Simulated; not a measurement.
# CsMgF3: a test of stability by relaxation, part 4 of 4

This session takes CsMgF3 and sets out to break the symmetry and see whether a relaxation comes back and disturb the structure and relax it again.

DFT PBEsol, scalar-relativistic, plane waves, PAW.

**12. A run with other settings**

File input.yaml:

```yaml
crystal:
  lattice:
    - [4.1784479973, -0.0002270198, -0.0003785171]
    - [-0.0002238567, 4.1795449655, 0.0002192735]
    - [-0.0003690545, 0.0002163198, 4.1804048156]
  atoms:
    - { symbol: Cs, position: [4.406e-07, 4.479e-07, 1.2235e-06] }
    - { symbol: Mg, position: [0.4999828081, 0.4999906634, 0.4999947394] }
    - { symbol: F, position: [9.5808e-06, 0.5000099047, 0.5000022756] }
    - { symbol: F, position: [0.5000026131, -8.1913e-06, 0.5000049044] }
    - { symbol: F, position: [0.5000045573, 0.5000071753, -3.1429e-06] }
basis:
  ecutwfc: 420
kpoints:
  mp_grid: { grid: [6, 6, 6] }
hamiltonian:
  xc: pbesol
scf:
  occupations: { method: gaussian, width: 0.05 }
  max_iter: "yes please"
output:
  forces: true
  eigenvalues: true
  stress: true
```

The run is started by

```console
$ dft run input.yaml --threads 1 --pin off --max-ram 2560MiB --backend cpu --events-out ev --progress --plain --runs-dir out
```

The log of the run:

```text
Error: YAML parse error: error: line 20 column 13: invalid u64
  --> <input>:20:13
   |
18 | scf:
19 |   occupations: { method: gaussian, width: 0.05 }
20 |   max_iter: "yes please"
   |             ^ invalid u64
21 | output:
22 |   forces: true
   |
```

Wall time 0.02 s (1 thread of Arm Neoverse V1, shared host); peak memory 0.021 GiB.

**13. Diagnosis**

The run ended at the input check. It says: «line 20 column 13: invalid u64»

In the input, scf.max_iter is yes please. The parser can't turn the typed value into what the key holds.

The cure: delete scf.max_iter (the default then holds).

**14. What came out**

What follows sums up all 4 parts. Changes of volume or cell count from the first structure of part 1.

| quantity | value |
| --- | --- |
| cost of the disturbance (test of stability by relaxation, step 3) | 40.2 meV/atom |
| end of the relaxation, from the reference (test of stability by relaxation, step 3) | -0.0 meV/atom |
| final space group (test of stability by relaxation, step 3) | Pm-3m (tolerance 0.05 Å; reference Pm-3m) |
| volume change (test of stability by relaxation, step 3) | -0.02 % |
| cost of the disturbance (test of stability by relaxation, step 9) | 148.0 meV/atom |
| end of the relaxation, from the reference (test of stability by relaxation, step 9) | -0.0 meV/atom |
| final space group (test of stability by relaxation, step 9) | Pm-3m (tolerance 0.05 Å; reference Pm-3m) |
| volume change (test of stability by relaxation, step 9) | -0.05 % |
| step 5, run with an altered structure (against step 4) | converged, 8 SCF cycles; not a sound result |
| step 8, run with dr2_threshold 1.0e-08 (against step 7) | 0.0 meV/atom |
| step 12, run with max_iter yes please, no relaxation (against step 11) | refused |

**Reading.** Test of stability by relaxation, step 3: the relaxation returns to the undisturbed structure, within 1.5 meV/atom: a sign of a true local minimum against this disturbance. Test of stability by relaxation, step 9: the relaxation returns to the undisturbed structure, within 1.5 meV/atom: a sign of a true local minimum against this disturbance.
